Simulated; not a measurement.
# KMgH3: an energy map of one atom

The task, for KMgH3: map the energy of atom 1 (K) over a plane.

Method: DFT LDA, scalar-relativistic, plane waves, PAW.

## (1) The system as given

The structure is cubic, space group Pm-3m (No. 221). The conventional cell has a = 4.025 Å, b = 4.025 Å, c = 4.025 Å, α = 90.00°, β = 90.00°, γ = 90.00°. K (site symmetry m-3m) is surrounded by 12 H at 2.85 Å. Mg (site symmetry m-3m) is surrounded by 6 H at 2.01 Å. Around H (site symmetry 4/mmm) lie 2 Mg at 2.01 Å and 4 K at 2.85 Å.

As a file:

```
CELL_PARAMETERS angstrom
4.02500 0.00000 0.00000
0.00000 4.02500 0.00000
0.00000 0.00000 4.02500
ATOMIC_POSITIONS crystal
K 0.00000 0.00000 0.00000
Mg 0.50000 0.50000 0.50000
H 0.00000 0.50000 0.50000
H 0.50000 0.00000 0.50000
H 0.50000 0.50000 0.00000
```

The cell is taken as given, not relaxed at this level.

## (2) Zero of energy

The reference gives a free energy of -3446.2852 eV, pressure -2.94 GPa, largest force 0.000 eV/Å and gap on the mesh 2.06 eV. It was computed beforehand with the settings of the runs below.

## (3) Setting up an energy map of one atom

Atom 1 (K) is moved by p along (1.000, 0.000, 0.000) and q along (0.000, 1.000, 0.000) (Å), all else fixed; its images in the other cells move with it. Points alike by symmetry are run once.

## (4) At p = -0.450, q = -0.450

File input.yaml:

```yaml
crystal:
  lattice:
    - [4.025, 0.0, 0.0]
    - [0.0, 4.025, 0.0]
    - [0.0, 0.0, 4.025]
  atoms:
    - { symbol: K, position: [-0.1118012422, -0.1118012422, 0.0] }
    - { symbol: Mg, position: [0.5, 0.5, 0.5] }
    - { symbol: H, position: [0.0, 0.5, 0.5] }
    - { symbol: H, position: [0.5, 0.0, 0.5] }
    - { symbol: H, position: [0.5, 0.5, 0.0] }
basis:
  ecutwfc: 420
kpoints:
  mp_grid: { grid: [8, 8, 8] }
hamiltonian:
  xc: lda
scf:
  occupations: { method: gaussian, width: 0.05 }
output:
  forces: true
  stress: true
  eigenvalues: true
```

On the command line:

```
$ dft run input.yaml --threads 1 --pin off --max-ram 2560MiB --backend cpu --events-out ev --progress --plain --runs-dir out
```

Standard output, cut to the lines that bear on the results:

```text
Warning: RAYON_NUM_THREADS=1 ignored (pool sized by the plan → 1); use --threads N
[...]
Pseudopotentials: kind: paw
Pseudopotential: K, paw, valence charge 9, recommended cutoff 420 eV (normal), K.paw
Pseudopotential: Mg, paw, valence charge 10, recommended cutoff 420 eV (normal), Mg.paw
Pseudopotential: H, paw, valence charge 1, recommended cutoff 420 eV (normal), H.paw
Functional definition: SPW92
[...]
Crystal: 5 atoms, lattice volume = 65.208 Å³
Basis set: ecut = 420 eV, 1309 PW (Γ)
Bands: 16, of which v1, the nominal top of the filled ones, is band 11 counted from 1 (10 counted from 0)
Symmetry: 4 space group operations
Space group: Amm2 (ITA 38), of the structure as read, at distance tolerance 4.0e-5 Å
k-points: 105 of 512 (time reversal used)
[...]
SCF iter   1: F=—  HF=-3445.820381 eV  |F-HF|=—  |Δ(HF+E_count)|=         —  Δρ=1.11e-2  dr2=5.64e-2  ethr=1.77e-3  ⟨swp⟩=5.7  Hψ=9346  notcnv=0
[...]
SCF iter   6: F=-3445.795057 eV  HF=-3445.795057 eV  |F-HF|=2.09e-9  |Δ(HF+E_count)|=   1.06e-7  Δρ=3.16e-6  dr2=6.01e-9  ethr=4.55e-10  ⟨swp⟩=5.4  Hψ=6265  notcnv=0
[...]
SCF converged after 6 iterations
Free energy (F): -3445.795057 eV
[...]
E sigma→0 (E₀):  -3445.795057 eV
Fermi energy:    3.743879 eV
[...]
--- Forces (eV/Å), atoms counted from 1 ---
  atom   1  K      1.34995160     1.34995160     0.00000000
  atom   2  Mg    -0.56349907    -0.56349907     0.00000000
  atom   3  H     -0.24624732    -0.08846852     0.00000000
  atom   4  H     -0.08846852    -0.24624732     0.00000000
  atom   5  H     -0.45173528    -0.45173528     0.00000000
[...]
--- Stress (GPa, compression-positive) ---
        0.178524       3.604198       0.000000
        3.604198       0.178524       0.000000
        0.000000       0.000000      -0.017316
  P = ⅓ Tr σ = 0.1132 GPa (1.132 kbar)
--- Band table (eV; the first three rows and the last of 105) ---
  k-point 0: bands = ["-70.7875", "-38.2194", "-38.2188", "-38.2045", "-25.7289", "-9.4966", "-9.4273", "-9.3867", "-2.5691", "2.3388", "2.6399", "7.4164", "8.1741", "8.4479", "11.6094"]
[...]
```

Run time: 7.7 s. Hardware: 1 thread of Arm Neoverse V2, shared host; peak memory 0.38 GiB.

## (5) Point p = -0.450, q = 0.000

Edit input.yaml of step 4 so:

```diff
@@ -6,3 +6,3 @@
   atoms:
-    - { symbol: K, position: [-0.1118012422, -0.1118012422, 0.0] }
+    - { symbol: K, position: [-0.1118012422, 0.0, 0.0] }
     - { symbol: Mg, position: [0.5, 0.5, 0.5] }
```

On the command line:

```
$ dft run input.yaml --threads 1 --pin off --max-ram 2560MiB --backend cpu --events-out ev --progress --plain --runs-dir out
```

Standard output, cut to the lines that bear on the results:

```text
Warning: RAYON_NUM_THREADS=1 ignored (pool sized by the plan → 1); use --threads N
[...]
[... 5 set-up lines as earlier in the session ...]
[...]
Crystal: 5 atoms, lattice volume = 65.208 Å³
Basis set: ecut = 420 eV, 1309 PW (Γ)
Bands: 16, of which v1, the nominal top of the filled ones, is band 11 counted from 1 (10 counted from 0)
Symmetry: 8 space group operations
Space group: P4mm (ITA 99), of the structure as read, at distance tolerance 4.0e-5 Å
k-points: 75 of 512 (time reversal used)
[...]
SCF iter   1: F=—  HF=-3446.114583 eV  |F-HF|=—  |Δ(HF+E_count)|=         —  Δρ=1.13e-2  dr2=6.04e-2  ethr=1.77e-3  ⟨swp⟩=5.7  Hψ=6567  notcnv=0
[...]
SCF converged after 6 iterations
Free energy (F): -3446.087741 eV
[...]
E sigma→0 (E₀):  -3446.087741 eV
Fermi energy:    3.872426 eV
[...]
--- Forces (eV/Å), atoms counted from 1 ---
  atom   1  K      0.91266109     0.00000000     0.00000000
  atom   2  Mg    -0.43642005    -0.00000000     0.00000000
  atom   3  H     -0.24447771    -0.00000000     0.00000000
  atom   4  H     -0.11587959     0.00000000     0.00000000
  atom   5  H     -0.11587959    -0.00000000     0.00000000
[...]
--- Stress (GPa, compression-positive) ---
       -1.714449       0.000000       0.000000
        0.000000      -1.465452       0.000000
        0.000000       0.000000      -1.465452
  P = ⅓ Tr σ = -1.5485 GPa (-15.485 kbar)
--- Band table (eV; the first three rows and the last of 75) ---
  k-point 0: bands = ["-70.7337", "-38.1618", "-38.1618", "-38.1568", "-25.7480", "-9.4373", "-9.4237", "-9.4237", "-2.6178", "2.3234", "2.6376", "7.7363", "8.4622", "8.4622", "11.1265"]
[...]
```

Wall time 7.8 s (1 thread of Arm Neoverse V2, shared host); peak memory 0.36 GiB.

## (6) At p = -0.450, q = -0.225

Edit input.yaml of step 5 so:

```diff
@@ -6,3 +6,3 @@
   atoms:
-    - { symbol: K, position: [-0.1118012422, 0.0, 0.0] }
+    - { symbol: K, position: [-0.1118012422, -0.0559006211, 0.0] }
     - { symbol: Mg, position: [0.5, 0.5, 0.5] }
```

On the command line:

```
$ dft run input.yaml --threads 1 --pin off --max-ram 2560MiB --backend cpu --events-out ev --progress --plain --runs-dir out
```

Standard output, cut to the lines that bear on the results:

```text
Warning: RAYON_NUM_THREADS=1 ignored (pool sized by the plan → 1); use --threads N
[...]
[... 5 set-up lines as earlier in the session ...]
[...]
Crystal: 5 atoms, lattice volume = 65.208 Å³
Basis set: ecut = 420 eV, 1309 PW (Γ)
Bands: 16, of which v1, the nominal top of the filled ones, is band 11 counted from 1 (10 counted from 0)
Symmetry: 2 space group operations
Space group: Pm (ITA 6), of the structure as read, at distance tolerance 4.0e-5 Å
k-points: 170 of 512 (time reversal used)
[...]
SCF iter   1: F=—  HF=-3446.043251 eV  |F-HF|=—  |Δ(HF+E_count)|=         —  Δρ=1.13e-2  dr2=5.93e-2  ethr=1.77e-3  ⟨swp⟩=5.6  Hψ=14987  notcnv=0
[...]
SCF iter   6: F=-3446.016844 eV  HF=-3446.016844 eV  |F-HF|=1.62e-9  |Δ(HF+E_count)|=   6.39e-8  Δρ=2.87e-6  dr2=5.20e-9  ethr=4.55e-10  ⟨swp⟩=4.8  Hψ=9571  notcnv=0
[...]
SCF converged after 6 iterations
Free energy (F): -3446.016844 eV
[...]
E sigma→0 (E₀):  -3446.016844 eV
Fermi energy:    3.836761 eV
[...]
--- Forces (eV/Å), atoms counted from 1 ---
  atom   1  K      1.01840690     0.63752521     0.00000000
  atom   2  Mg    -0.46825522    -0.29083872     0.00000000
  atom   3  H     -0.24585238    -0.02805065     0.00000000
  atom   4  H     -0.10906592    -0.12320185     0.00000000
  atom   5  H     -0.19523064    -0.19543878     0.00000000
[...]
--- Stress (GPa, compression-positive) ---
       -1.267661       1.758330       0.000000
        1.758330      -1.004108       0.000000
        0.000000       0.000000      -1.122970
  P = ⅓ Tr σ = -1.1316 GPa (-11.316 kbar)
--- Band table (eV; the first three rows and the last of 170) ---
  k-point 0: bands = ["-70.7475", "-38.1770", "-38.1763", "-38.1685", "-25.7418", "-9.4574", "-9.4232", "-9.4066", "-2.6054", "2.3423", "2.6234", "7.6696", "8.3405", "8.4573", "11.3259"]
[...]
```

Wall time 12 s (1 thread of Arm Neoverse V2, shared host); peak memory 0.44 GiB.

## (7) Point p = -0.225, q = 0.000

Edit input.yaml of step 6 so:

```diff
@@ -6,3 +6,3 @@
   atoms:
-    - { symbol: K, position: [-0.1118012422, -0.0559006211, 0.0] }
+    - { symbol: K, position: [-0.0559006211, 0.0, 0.0] }
     - { symbol: Mg, position: [0.5, 0.5, 0.5] }
```

On the command line:

```
$ dft run input.yaml --threads 1 --pin off --max-ram 2560MiB --backend cpu --events-out ev --progress --plain --runs-dir out
```

Standard output, cut to the lines that bear on the results:

```text
Warning: RAYON_NUM_THREADS=1 ignored (pool sized by the plan → 1); use --threads N
[...]
[... 5 set-up lines as earlier in the session ...]
[...]
Crystal: 5 atoms, lattice volume = 65.208 Å³
Basis set: ecut = 420 eV, 1309 PW (Γ)
Bands: 16, of which v1, the nominal top of the filled ones, is band 11 counted from 1 (10 counted from 0)
[... 2 set-up lines as earlier in the session ...]
k-points: 75 of 512 (time reversal used)
[...]
SCF iter   1: F=—  HF=-3446.265290 eV  |F-HF|=—  |Δ(HF+E_count)|=         —  Δρ=1.15e-2  dr2=6.30e-2  ethr=1.77e-3  ⟨swp⟩=5.6  Hψ=6587  notcnv=0
[...]
SCF iter   6: F=-3446.237486 eV  HF=-3446.237486 eV  |F-HF|=6.01e-10  |Δ(HF+E_count)|=   5.05e-8  Δρ=2.35e-6  dr2=4.71e-9  ethr=4.55e-10  ⟨swp⟩=4.7  Hψ=4131  notcnv=0
[...]
SCF converged after 6 iterations
Free energy (F): -3446.237486 eV
[...]
E sigma→0 (E₀):  -3446.237486 eV
Fermi energy:    3.967623 eV
[...]
--- Forces (eV/Å), atoms counted from 1 ---
  atom   1  K      0.42959418     0.00000000     0.00000000
  atom   2  Mg    -0.22554081    -0.00000000     0.00000000
  atom   3  H     -0.12325672    -0.00000000     0.00000000
  atom   4  H     -0.04039578     0.00000000     0.00000000
  atom   5  H     -0.04039578    -0.00000000     0.00000000
[...]
--- Stress (GPa, compression-positive) ---
       -2.599561       0.000000       0.000000
        0.000000      -2.593570       0.000000
        0.000000       0.000000      -2.593570
  P = ⅓ Tr σ = -2.5956 GPa (-25.956 kbar)
--- Band table (eV; the first three rows and the last of 75) ---
  k-point 0: bands = ["-70.7032", "-38.1297", "-38.1297", "-38.1285", "-25.7815", "-9.4484", "-9.4444", "-9.4444", "-2.6424", "2.4409", "2.5211", "8.2306", "8.4636", "8.4636", "10.8911"]
[...]
```

It took 5.5 s on 1 thread of Arm Neoverse V2, shared host; peak memory 0.35 GiB.

## (8) At p = -0.225, q = -0.225

Edit input.yaml of step 7 so:

```diff
@@ -6,3 +6,3 @@
   atoms:
-    - { symbol: K, position: [-0.0559006211, 0.0, 0.0] }
+    - { symbol: K, position: [-0.0559006211, -0.0559006211, 0.0] }
     - { symbol: Mg, position: [0.5, 0.5, 0.5] }
```

On the command line:

```
$ dft run input.yaml --threads 1 --pin off --max-ram 2560MiB --backend cpu --events-out ev --progress --plain --runs-dir out
```

Standard output, cut to the lines that bear on the results:

```text
[...]
SCF converged after 6 iterations
Free energy (F): -3446.184095 eV
[...]
E sigma→0 (E₀):  -3446.184095 eV
Fermi energy:    3.931441 eV
[...]
--- Forces (eV/Å), atoms counted from 1 ---
  atom   1  K      0.48037043     0.48037043     0.00000000
  atom   2  Mg    -0.24193312    -0.24193312     0.00000000
  atom   3  H     -0.12377758    -0.03736737     0.00000000
  atom   4  H     -0.03736737    -0.12377758     0.00000000
  atom   5  H     -0.07729035    -0.07729035     0.00000000
[...]
--- Stress (GPa, compression-positive) ---
       -2.220658       0.865397       0.000000
        0.865397      -2.220658       0.000000
        0.000000       0.000000      -2.244616
  P = ⅓ Tr σ = -2.2286 GPa (-22.286 kbar)
--- Band table (eV; the first three rows and the last of 105) ---
  k-point 0: bands = ["-70.7146", "-38.1424", "-38.1417", "-38.1385", "-25.7703", "-9.4533", "-9.4378", "-9.4301", "-2.6329", "2.4419", "2.5216", "8.1027", "8.3736", "8.4607", "11.0729"]
[...]
```

Run time: 7.6 s. Hardware: 1 thread of Arm Neoverse V2, shared host; peak memory 0.38 GiB.

## (9) All points together

Energy above the undisturbed cell in eV/cell; points alike by symmetry are filled in, and a dash was not computed:

```
 p \ q  -0.450  -0.225  0.000  0.225  0.450
-0.450   0.490   0.268  0.197  0.268  0.490
-0.225   0.268   0.101  0.048  0.101  0.268
 0.000   0.197   0.048  0.000  0.048  0.197
 0.225   0.268   0.101  0.048  0.101  0.268
 0.450   0.490   0.268  0.197  0.268  0.490
```

Pressure in GPa:

```csv
p \ q,-0.450,-0.225,0.000,0.225,0.450
-0.450,0.1,-1.1,-1.5,-1.1,0.1
-0.225,-1.1,-2.2,-2.6,-2.2,-1.1
0.000,-1.5,-2.6,-2.9,-2.6,-1.5
0.225,-1.1,-2.2,-2.6,-2.2,-1.1
0.450,0.1,-1.1,-1.5,-1.1,0.1
```

Gap on the mesh in eV:

```csv
p \ q,-0.450,-0.225,0.000,0.225,0.450
-0.450,1.97,2.00,2.00,2.00,1.97
-0.225,2.00,2.04,2.05,2.04,2.00
0.000,2.00,2.05,2.06,2.05,2.00
0.225,2.00,2.04,2.05,2.04,2.00
0.450,1.97,2.00,2.00,2.00,1.97
```

## (10) Summary of results

| quantity | value |
| --- | --- |
| highest point | 0.490 eV/cell at (p, q) = (-0.450, -0.450) |
| lowest point away from the origin | 0.048 eV/cell at (-0.225, 0.000) |

**Reading.** The undisturbed cell is the lowest computed point. The gap on the mesh runs from 1.97 to 2.06 eV over the map.

The gaps are Kohn-Sham values of a semilocal functional, not quasiparticle or optical gaps. Such gaps usually fall short of the measured ones.
